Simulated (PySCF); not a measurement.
# From one method to the next for LiAt, part 3 of 4

PySCF 2.14.0; each run moves one setting of the base script, with the edits that it forces.

## (4) ROKS

Variant 2 changes SCF type: RKS → ROKS.

input.py

```python
from pyscf import gto, dft
from pyscf.geomopt.geometric_solver import optimize

mol = gto.M(
    atom='Li 0 0 0; At 0 0 2.52',
    basis='def2-svpd',
    ecp={'At': 'def2-svpd'},
    charge=0,
    spin=0,
    verbose=4,
)
mf = dft.ROKS(mol, xc='pw91')
mf.kernel()
g = mf.nuc_grad_method()
g.grid_response = True
mol_eq = optimize(g.as_scanner(), maxsteps=30)
print('optimised geometry (angstrom)')
print(mol_eq.tostring('raw'))
print('orbital energies (hartree):', mf.mo_energy[..., max(0, mol.nelec[1]-3):mol.nelec[0]+3].round(4))
```

Command:

```bash
> OMP_NUM_THREADS=1 python input.py
```

The log of the run:

```text
[... 20 set-up lines left out, the same as in an earlier log ...]
******** <class 'pyscf.dft.roks.ROKS'> ********
method = ROKS
[... 12 set-up lines left out, the same as in an earlier log ...]
num. doubly occ = 14  num. singly occ = 0
[... 20 set-up lines left out, the same as in an earlier log ...]
init E= -237.924749306639
  HOMO = -1.13128750931556  LUMO = -0.515136425576879  gap/eV = 16.76632
cycle= 1 E= -268.7762813277  delta_E= -30.9  |g|= 2.46  |ddm|= 9.26
  HOMO = -0.0289544432130165  LUMO = 0.00901972796883577  gap/eV = 1.03333
cycle= 2 E= -265.1274176486  delta_E= 3.65  |g|= 3.22  |ddm|= 6.56
  HOMO = -0.426099162898979  LUMO = -0.117794744801312  gap/eV = 8.38939
cycle= 3 E= -269.99284376052  delta_E= -4.87  |g|= 0.56  |ddm|= 3.46
  HOMO = -0.170955618044075  LUMO = -0.0726834528542941  gap/eV = 2.67412
cycle= 4 E= -270.064644634478  delta_E= -0.0718  |g|= 0.496  |ddm|= 1.39
  HOMO = -0.172388454420428  LUMO = -0.0668463719773404  gap/eV = 2.87195
cycle= 5 E= -270.172675980212  delta_E= -0.108  |g|= 0.057  |ddm|= 0.516
  HOMO = -0.187085450779827  LUMO = -0.0858211202333319  gap/eV = 2.75554
cycle= 6 E= -270.173731581576  delta_E= -0.00106  |g|= 0.016  |ddm|= 0.0996
  HOMO = -0.186781929646464  LUMO = -0.0858940905586554  gap/eV = 2.74530
cycle= 7 E= -270.173853473408  delta_E= -0.000122  |g|= 0.000826  |ddm|= 0.0179
  HOMO = -0.186935586615188  LUMO = -0.0859883125917245  gap/eV = 2.74692
cycle= 8 E= -270.173853794676  delta_E= -3.21e-07  |g|= 4.85e-05  |ddm|= 0.00158
  HOMO = -0.186933540008488  LUMO = -0.0860170115411583  gap/eV = 2.74608
cycle= 9 E= -270.173853796324  delta_E= -1.65e-09  |g|= 9.49e-06  |ddm|= 0.000121
  HOMO = -0.186935488283919  LUMO = -0.0860184857058046  gap/eV = 2.74609
cycle= 10 E= -270.173853796376  delta_E= -5.17e-11  |g|= 1.09e-06  |ddm|= 2.09e-05
  HOMO = -0.186934991166751  LUMO = -0.0860186725792103  gap/eV = 2.74607
Extra cycle  E= -270.173853796375  delta_E= 5.68e-13  |g|= 1.84e-06  |ddm|= 4.13e-06
converged SCF energy = -270.173853796375
Create scanner for <class 'pyscf.grad.roks.Gradients'>
Create scanner for <class 'pyscf.dft.roks.ROKS'>
input.py

Current date and time:

#|     Arguments passed to driver run_optimizer():      |#
logIni                    <dir>
maxiter                   30
----------------------------------------------------------
Custom engine selected.
Bonds will be generated from interatomic distances less than 1.20 times sum of covalent radii
6 internal coordinates being used (instead of 6 Cartesians)
Internal coordinate system (atoms numbered from 1):
Distance 1-2
Translation-X 1-2
Translation-Y 1-2
Translation-Z 1-2
Rotation-A 1-2
Rotation-B 1-2
Rotation-C 1-2
> ===== Optimization Info: ====
> Job type: Energy minimization
> Maximum number of optimization cycles: 30
> Initial / maximum trust radius (Angstrom): 0.100 / 0.300
> Convergence Criteria:
> Will converge when all 5 criteria are reached:
>  |Delta-E| < 1.00e-06
>  RMS-Grad  < 3.00e-04
>  Max-Grad  < 4.50e-04
>  RMS-Disp  < 1.20e-03
>  Max-Disp  < 1.80e-03
> === End Optimization Info ===

Geometry optimization cycle 1
Cartesian coordinates (Angstrom)
 Atom        New coordinates             dX        dY        dZ
  Li   0.000000   0.000000   0.000000    0.000000  0.000000  0.000000
  At   0.000000   0.000000   2.520000    0.000000  0.000000  0.000000

WARN: Mole.unit (angstrom) is changed to Bohr

New geometry
   1 Li     0.000000000000   0.000000000000   0.000000000000 AA    0.000000000000   0.000000000000   0.000000000000 Bohr
   2 At     0.000000000000   0.000000000000   2.520000000000 AA    0.000000000000   0.000000000000   4.762109833904 Bohr

******** <class 'pyscf.scf.hf.ROKS_Scanner'> ********
method = ROKS_Scanner
initial guess = minao
damping factor = 0
level_shift factor = 0
DIIS = <class 'pyscf.scf.diis.CDIIS'>
diis_start_cycle = 1
diis_space = 8
diis_damp = 0
SCF conv_tol = 1e-09
SCF conv_tol_grad = None
SCF max_cycles = 50
direct_scf = True
direct_scf_tol = 1e-13
num. doubly occ = 14  num. singly occ = 0
XC library pyscf.dft.libxc version 7.0.0
    S. Lehtola, C. Steigemann, M. J.T. Oliveira, and M. A.L. Marques.,  SoftwareX 7, 1–5 (2018)
XC functionals = pw91
    J. P. Perdew. In P. Ziesche and H. Eschrig, editors, Proceedings of the 75. WE-Heraeus-Seminar and 21st Annual International Symposium on Electronic Structure of Solids, 11. Berlin, 1991. Akademie Verlag.
    J. P. Perdew, J. A. Chevary, S. H. Vosko, K. A. Jackson, M. R. Pederson, D. J. Singh, and C. Fiolhais.,  Phys. Rev. B 46, 6671 (1992)
    J. P. Perdew, J. A. Chevary, S. H. Vosko, K. A. Jackson, M. R. Pederson, D. J. Singh, and C. Fiolhais.,  Phys. Rev. B 48, 4978 (1993)
    J. P. Perdew. In P. Ziesche and H. Eschrig, editors, Proceedings of the 75. WE-Heraeus-Seminar and 21st Annual International Symposium on Electronic Structure of Solids, 11. Berlin, 1991. Akademie Verlag.
    J. P. Perdew, J. A. Chevary, S. H. Vosko, K. A. Jackson, M. R. Pederson, D. J. Singh, and C. Fiolhais.,  Phys. Rev. B 46, 6671 (1992)
    J. P. Perdew, J. A. Chevary, S. H. Vosko, K. A. Jackson, M. R. Pederson, D. J. Singh, and C. Fiolhais.,  Phys. Rev. B 48, 4978 (1993)
radial grids:
    Treutler-Ahlrichs [JCP 102, 346 (1995); DOI:10.1063/1.469408] (M4) radial grids

becke partition: Becke, JCP 88, 2547 (1988); DOI:10.1063/1.454033
pruning grids: <function nwchem_prune>
grids dens level: 3
symmetrized grids: False
atomic radii adjust function: <function treutler_atomic_radii_adjust>
small_rho_cutoff = 0
Set gradient conv threshold to 3.16228e-05
tot grids = 37736
init E= -270.173853796375
  HOMO = -0.186935626257643  LUMO = -0.0860185314647541  gap/eV = 2.74609
cycle= 1 E= -270.173853796373  delta_E= 2.27e-12  |g|= 2.9e-06  |ddm|= 6.23e-06
  HOMO = -0.186934710985236  LUMO = -0.0860187827213501  gap/eV = 2.74606
Extra cycle  E= -270.173853796367  delta_E= 5.57e-12  |g|= 4.51e-06  |ddm|= 9.5e-06
converged SCF energy = -270.173853796367

******** <class 'pyscf.grad.rhf.Gradients_Scanner'> for <class 'pyscf.scf.hf.ROKS_Scanner'> ********
unit = Eh/Bohr
grid_response = True
--------------- ROKS_Scanner gradients ---------------
         x                y                z
0 Li    -0.0000000000    -0.0000000000    -0.0030843448
1 At     0.0000000000     0.0000000000     0.0030843448
----------------------------------------------
cycle 1: E = -270.173853796  dE = -270.174  norm(grad) = 0.00436192
Step    0 : Gradient = 3.084e-03/3.084e-03 (rms/max) Energy = -270.1738537964
Hessian Eigenvalues: 5.00000e-02 5.00000e-02 5.00000e-02 ... 5.00000e-02 5.00000e-02 5.09765e-02

Geometry optimization cycle 2
Cartesian coordinates (Angstrom)
 Atom        New coordinates             dX        dY        dZ
  Li   0.000000   0.000000   0.016009    0.000000  0.000000  0.016009
  At  -0.000000  -0.000000   2.503991   -0.000000 -0.000000 -0.016009
New geometry
   1 Li     0.000000000000   0.000000000000   0.016008998341 AA    0.000000000000   0.000000000000   0.030252622393 Bohr
   2 At    -0.000000000000  -0.000000000000   2.503991001659 AA   -0.000000000000  -0.000000000000   4.731857211511 Bohr

******** <class 'pyscf.scf.hf.ROKS_Scanner'> ********
method = ROKS_Scanner
initial guess = minao
damping factor = 0
level_shift factor = 0
DIIS = <class 'pyscf.scf.diis.CDIIS'>
diis_start_cycle = 1
diis_space = 8
diis_damp = 0
SCF conv_tol = 1e-09
SCF conv_tol_grad = None
SCF max_cycles = 50
direct_scf = True
direct_scf_tol = 1e-13
num. doubly occ = 14  num. singly occ = 0
XC library pyscf.dft.libxc version 7.0.0
    S. Lehtola, C. Steigemann, M. J.T. Oliveira, and M. A.L. Marques.,  SoftwareX 7, 1–5 (2018)
XC functionals = pw91
    J. P. Perdew. In P. Ziesche and H. Eschrig, editors, Proceedings of the 75. WE-Heraeus-Seminar and 21st Annual International Symposium on Electronic Structure of Solids, 11. Berlin, 1991. Akademie Verlag.
    J. P. Perdew, J. A. Chevary, S. H. Vosko, K. A. Jackson, M. R. Pederson, D. J. Singh, and C. Fiolhais.,  Phys. Rev. B 46, 6671 (1992)
    J. P. Perdew, J. A. Chevary, S. H. Vosko, K. A. Jackson, M. R. Pederson, D. J. Singh, and C. Fiolhais.,  Phys. Rev. B 48, 4978 (1993)
    J. P. Perdew. In P. Ziesche and H. Eschrig, editors, Proceedings of the 75. WE-Heraeus-Seminar and 21st Annual International Symposium on Electronic Structure of Solids, 11. Berlin, 1991. Akademie Verlag.
    J. P. Perdew, J. A. Chevary, S. H. Vosko, K. A. Jackson, M. R. Pederson, D. J. Singh, and C. Fiolhais.,  Phys. Rev. B 46, 6671 (1992)
    J. P. Perdew, J. A. Chevary, S. H. Vosko, K. A. Jackson, M. R. Pederson, D. J. Singh, and C. Fiolhais.,  Phys. Rev. B 48, 4978 (1993)
radial grids:
    Treutler-Ahlrichs [JCP 102, 346 (1995); DOI:10.1063/1.469408] (M4) radial grids

becke partition: Becke, JCP 88, 2547 (1988); DOI:10.1063/1.454033
pruning grids: <function nwchem_prune>
grids dens level: 3
symmetrized grids: False
atomic radii adjust function: <function treutler_atomic_radii_adjust>
small_rho_cutoff = 0
Set gradient conv threshold to 3.16228e-05
tot grids = 37736
init E= -270.175626804177
  HOMO = -0.187027632924749  LUMO = -0.0844344271797413  gap/eV = 2.79170
cycle= 1 E= -270.173949567602  delta_E= 0.00168  |g|= 0.00155  |ddm|= 0.0195
  HOMO = -0.188028720769542  LUMO = -0.0853113579975009  gap/eV = 2.79508
cycle= 2 E= -270.173949237212  delta_E= 3.3e-07  |g|= 0.00173  |ddm|= 0.0039
  HOMO = -0.188072840078008  LUMO = -0.0851823106338969  gap/eV = 2.79979
cycle= 3 E= -270.173950531482  delta_E= -1.29e-06  |g|= 0.000292  |ddm|= 0.00202
  HOMO = -0.187985392232358  LUMO = -0.0851865980255075  gap/eV = 2.79730
cycle= 4 E= -270.173950573823  delta_E= -4.23e-08  |g|= 0.000114  |ddm|= 0.000586
  HOMO = -0.188002345453014  LUMO = -0.0851904010845779  gap/eV = 2.79766
cycle= 5 E= -270.173950578006  delta_E= -4.18e-09  |g|= 7.2e-06  |ddm|= 0.000159
  HOMO = -0.188002967929127  LUMO = -0.0851896716444696  gap/eV = 2.79769
cycle= 6 E= -270.173950578035  delta_E= -2.87e-11  |g|= 8.07e-07  |ddm|= 1.15e-05
  HOMO = -0.18800263366865  LUMO = -0.0851897682788438  gap/eV = 2.79768
Extra cycle  E= -270.173950578035  delta_E=    0  |g|= 1.34e-06  |ddm|= 2.96e-06
converged SCF energy = -270.173950578035

******** <class 'pyscf.grad.rhf.Gradients_Scanner'> for <class 'pyscf.scf.hf.ROKS_Scanner'> ********
unit = Eh/Bohr
grid_response = True
--------------- ROKS_Scanner gradients ---------------
         x                y                z
0 Li     0.0000000000    -0.0000000000    -0.0000454737
1 At    -0.0000000000     0.0000000000     0.0000454737
----------------------------------------------
cycle 2: E = -270.173950578  dE = -9.67817e-05  norm(grad) = 6.43095e-05
Step    1 : Displace = 1.601e-02/1.601e-02 (rms/max) Trust = 1.000e-01 (=) Grad = 4.547e-05/4.547e-05 (rms/max) E (change) = -270.1739505780 (-9.678e-05) Quality = 1.037
Hessian Eigenvalues: 5.00000e-02 5.00000e-02 5.00000e-02 ... 5.00000e-02 5.00000e-02 5.02249e-02

Geometry optimization cycle 3
Cartesian coordinates (Angstrom)
 Atom        New coordinates             dX        dY        dZ
  Li  -0.000000   0.000000   0.016249   -0.000000  0.000000  0.000240
  At   0.000000  -0.000000   2.503751    0.000000 -0.000000 -0.000240
New geometry
   1 Li    -0.000000000000   0.000000000000   0.016248557106 AA   -0.000000000000   0.000000000000   0.030705322850 Bohr
   2 At     0.000000000000  -0.000000000000   2.503751442894 AA    0.000000000000  -0.000000000000   4.731404511054 Bohr

******** <class 'pyscf.scf.hf.ROKS_Scanner'> ********
method = ROKS_Scanner
initial guess = minao
damping factor = 0
level_shift factor = 0
DIIS = <class 'pyscf.scf.diis.CDIIS'>
diis_start_cycle = 1
diis_space = 8
diis_damp = 0
SCF conv_tol = 1e-09
SCF conv_tol_grad = None
SCF max_cycles = 50
direct_scf = True
direct_scf_tol = 1e-13
num. doubly occ = 14  num. singly occ = 0
XC library pyscf.dft.libxc version 7.0.0
    S. Lehtola, C. Steigemann, M. J.T. Oliveira, and M. A.L. Marques.,  SoftwareX 7, 1–5 (2018)
XC functionals = pw91
    J. P. Perdew. In P. Ziesche and H. Eschrig, editors, Proceedings of the 75. WE-Heraeus-Seminar and 21st Annual International Symposium on Electronic Structure of Solids, 11. Berlin, 1991. Akademie Verlag.
    J. P. Perdew, J. A. Chevary, S. H. Vosko, K. A. Jackson, M. R. Pederson, D. J. Singh, and C. Fiolhais.,  Phys. Rev. B 46, 6671 (1992)
    J. P. Perdew, J. A. Chevary, S. H. Vosko, K. A. Jackson, M. R. Pederson, D. J. Singh, and C. Fiolhais.,  Phys. Rev. B 48, 4978 (1993)
    J. P. Perdew. In P. Ziesche and H. Eschrig, editors, Proceedings of the 75. WE-Heraeus-Seminar and 21st Annual International Symposium on Electronic Structure of Solids, 11. Berlin, 1991. Akademie Verlag.
    J. P. Perdew, J. A. Chevary, S. H. Vosko, K. A. Jackson, M. R. Pederson, D. J. Singh, and C. Fiolhais.,  Phys. Rev. B 46, 6671 (1992)
    J. P. Perdew, J. A. Chevary, S. H. Vosko, K. A. Jackson, M. R. Pederson, D. J. Singh, and C. Fiolhais.,  Phys. Rev. B 48, 4978 (1993)
radial grids:
    Treutler-Ahlrichs [JCP 102, 346 (1995); DOI:10.1063/1.469408] (M4) radial grids

becke partition: Becke, JCP 88, 2547 (1988); DOI:10.1063/1.454033
pruning grids: <function nwchem_prune>
grids dens level: 3
symmetrized grids: False
atomic radii adjust function: <function treutler_atomic_radii_adjust>
small_rho_cutoff = 0
Set gradient conv threshold to 3.16228e-05
tot grids = 37736
init E= -270.173976561228
  HOMO = -0.188004501371343  LUMO = -0.08516579917986  gap/eV = 2.79838
cycle= 1 E= -270.17395060151  delta_E= 2.6e-05  |g|= 2.49e-05  |ddm|= 0.000297
  HOMO = -0.188018811709914  LUMO = -0.0851794113024296  gap/eV = 2.79840
cycle= 2 E= -270.173950601392  delta_E= 1.19e-10  |g|= 2.89e-05  |ddm|= 6.27e-05
  HOMO = -0.188021438697004  LUMO = -0.0851750224745116  gap/eV = 2.79859
Extra cycle  E= -270.173950600949  delta_E= 4.43e-10  |g|= 4.19e-05  |ddm|= 7.46e-05
converged SCF energy = -270.173950600949

******** <class 'pyscf.grad.rhf.Gradients_Scanner'> for <class 'pyscf.scf.hf.ROKS_Scanner'> ********
unit = Eh/Bohr
grid_response = True
--------------- ROKS_Scanner gradients ---------------
         x                y                z
0 Li    -0.0000000000    -0.0000000000     0.0000027674
1 At     0.0000000000     0.0000000000    -0.0000027674
----------------------------------------------
cycle 3: E = -270.173950601  dE = -2.29142e-08  norm(grad) = 3.91365e-06
Step    2 : Displace = 2.396e-04/2.396e-04 (rms/max) Trust = 1.414e-01 (+) Grad = 2.767e-06/2.767e-06 (rms/max) E (change) = -270.1739506009 (-2.291e-08) Quality = 1.113
Hessian Eigenvalues: 5.00000e-02 5.00000e-02 5.00000e-02 ... 5.00000e-02 5.00000e-02 5.02249e-02
Converged! =D

    #| If this code has benefited your research, please support us by citing: |#
    #| Wang, L.-P.; Song, C.C. (2016) "Geometry optimization made simple with |#
    #| translation and rotation coordinates", J. Chem, Phys. 144, 214108.     |#
    #|                                     |#
optimised geometry (angstrom)
Li         -0.00000000        0.00000000        0.01624856
At          0.00000000       -0.00000000        2.50375144
orbital energies (hartree): [-0.217  -0.1869 -0.1869 -0.086  -0.0254 -0.0254]
```

Run time: 9.9 s. Hardware: 1 thread of Arm Neoverse V1, shared host.

Result: at the starting geometry E(SCF) = -270.173854 Eh (no change), 10 cycles, optimised bond 2.488 Å in 3 steps; the optimisation lowers the energy by 0.003 eV.

Along the way:

| step | energy from step 1 (hartree) |
| --- | --- |
| 1 | 0.000000 |
| 2 | -0.000097 |
| 3 | -0.000097 |

The bond:

| bond | before (Å) | after (Å) | change (Å) |
| --- | --- | --- | --- |
| Li1–At2 | 2.520 | 2.488 | -0.032 |

## (5) MP2 (RHF)

Variant 3 changes step after the SCF: optimize → mp2; SCF type: RKS → RHF; functional: pw91 → none (Hartree–Fock); frozen orbitals: none → 4.

input.py

```python
from pyscf import gto, scf, mp

mol = gto.M(
    atom='Li 0 0 0; At 0 0 2.52',
    basis='def2-svpd',
    ecp={'At': 'def2-svpd'},
    charge=0,
    spin=0,
    verbose=4,
)
mf = scf.RHF(mol)
mf.kernel()
mp.MP2(mf, frozen=4).kernel()
mf.dip_moment()
print('orbital energies (hartree):', mf.mo_energy[..., max(0, mol.nelec[1]-3):mol.nelec[0]+3].round(4))
```

Command:

```bash
> OMP_NUM_THREADS=1 python input.py
```

The log of the run:

```text
[... 20 set-up lines left out, the same as in an earlier log ...]
******** <class 'pyscf.scf.hf.RHF'> ********
method = RHF
[... 14 set-up lines left out, the same as in an earlier log ...]
init E= -235.630623233455
  HOMO = -1.15743810197948  LUMO = -0.400730848365278  gap/eV = 20.59105
cycle= 1 E= -268.055013668389  delta_E= -32.4  |g|= 1.84  |ddm|=   12
  HOMO = -0.0701621719335137  LUMO = -0.029497486126524  gap/eV = 1.10654
cycle= 2 E= -268.675607386458  delta_E= -0.621  |g|= 0.918  |ddm|= 5.43
  HOMO = -0.318042809704068  LUMO = -0.0108179268994943  gap/eV = 8.36001
cycle= 3 E= -268.871640072405  delta_E= -0.196  |g|= 0.0839  |ddm|= 1.41
  HOMO = -0.303485780182362  LUMO = -0.0182403785502663  gap/eV = 7.76192
cycle= 4 E= -268.874693242889  delta_E= -0.00305  |g|= 0.0159  |ddm|= 0.216
  HOMO = -0.302500707673447  LUMO = -0.0165792237175193  gap/eV = 7.78032
cycle= 5 E= -268.874911266388  delta_E= -0.000218  |g|= 0.00474  |ddm|= 0.0439
  HOMO = -0.302020998473021  LUMO = -0.0171458691484583  gap/eV = 7.75185
cycle= 6 E= -268.874935900816  delta_E= -2.46e-05  |g|= 0.00102  |ddm|= 0.0148
  HOMO = -0.301694014247845  LUMO = -0.0171835812684842  gap/eV = 7.74192
cycle= 7 E= -268.874937513238  delta_E= -1.61e-06  |g|= 0.000204  |ddm|= 0.00384
  HOMO = -0.301653465746001  LUMO = -0.0172104296567674  gap/eV = 7.74009
cycle= 8 E= -268.874937577613  delta_E= -6.44e-08  |g|= 3.83e-05  |ddm|= 0.000822
  HOMO = -0.301667707218836  LUMO = -0.0172107598294797  gap/eV = 7.74047
cycle= 9 E= -268.874937579169  delta_E= -1.56e-09  |g|= 5.74e-06  |ddm|= 0.000188
  HOMO = -0.301666031800763  LUMO = -0.0172113153211946  gap/eV = 7.74041
cycle= 10 E= -268.874937579203  delta_E= -3.39e-11  |g|= 1.23e-06  |ddm|= 2.59e-05
  HOMO = -0.301665883584974  LUMO = -0.0172113191720875  gap/eV = 7.74040
Extra cycle  E= -268.874937579205  delta_E= -2.44e-12  |g|= 5.33e-07  |ddm|= 4.34e-06
converged SCF energy = -268.874937579205

******** <class 'pyscf.mp.mp2.RMP2'> ********
nocc = 10, nmo = 43
frozen orbitals 4
E(RMP2) = -268.997054688957  E_corr = -0.122117109751671
E(SCS-RMP2) = -268.987797747623  E_corr = -0.112860168417096
E_corr(same-spin) = -0.0388619576364338
E_corr(oppo-spin) = -0.0832551521152372
Dipole moment(X, Y, Z, Debye):  0.00000,  0.00000, -7.79095
orbital energies (hartree): [-0.3348 -0.3017 -0.3017 -0.0172  0.0368  0.0368]
```

Wall time 0.99 s (1 thread of Arm Neoverse V1, shared host).

Result: E(SCF) = -268.874938 Eh, 10 cycles, E(MP2) − E(SCF) = -0.12212 Eh, μ = 7.79 D (of the SCF density).

The bond length is a typed value, not an optimised one.

[end of part 3 of 4]
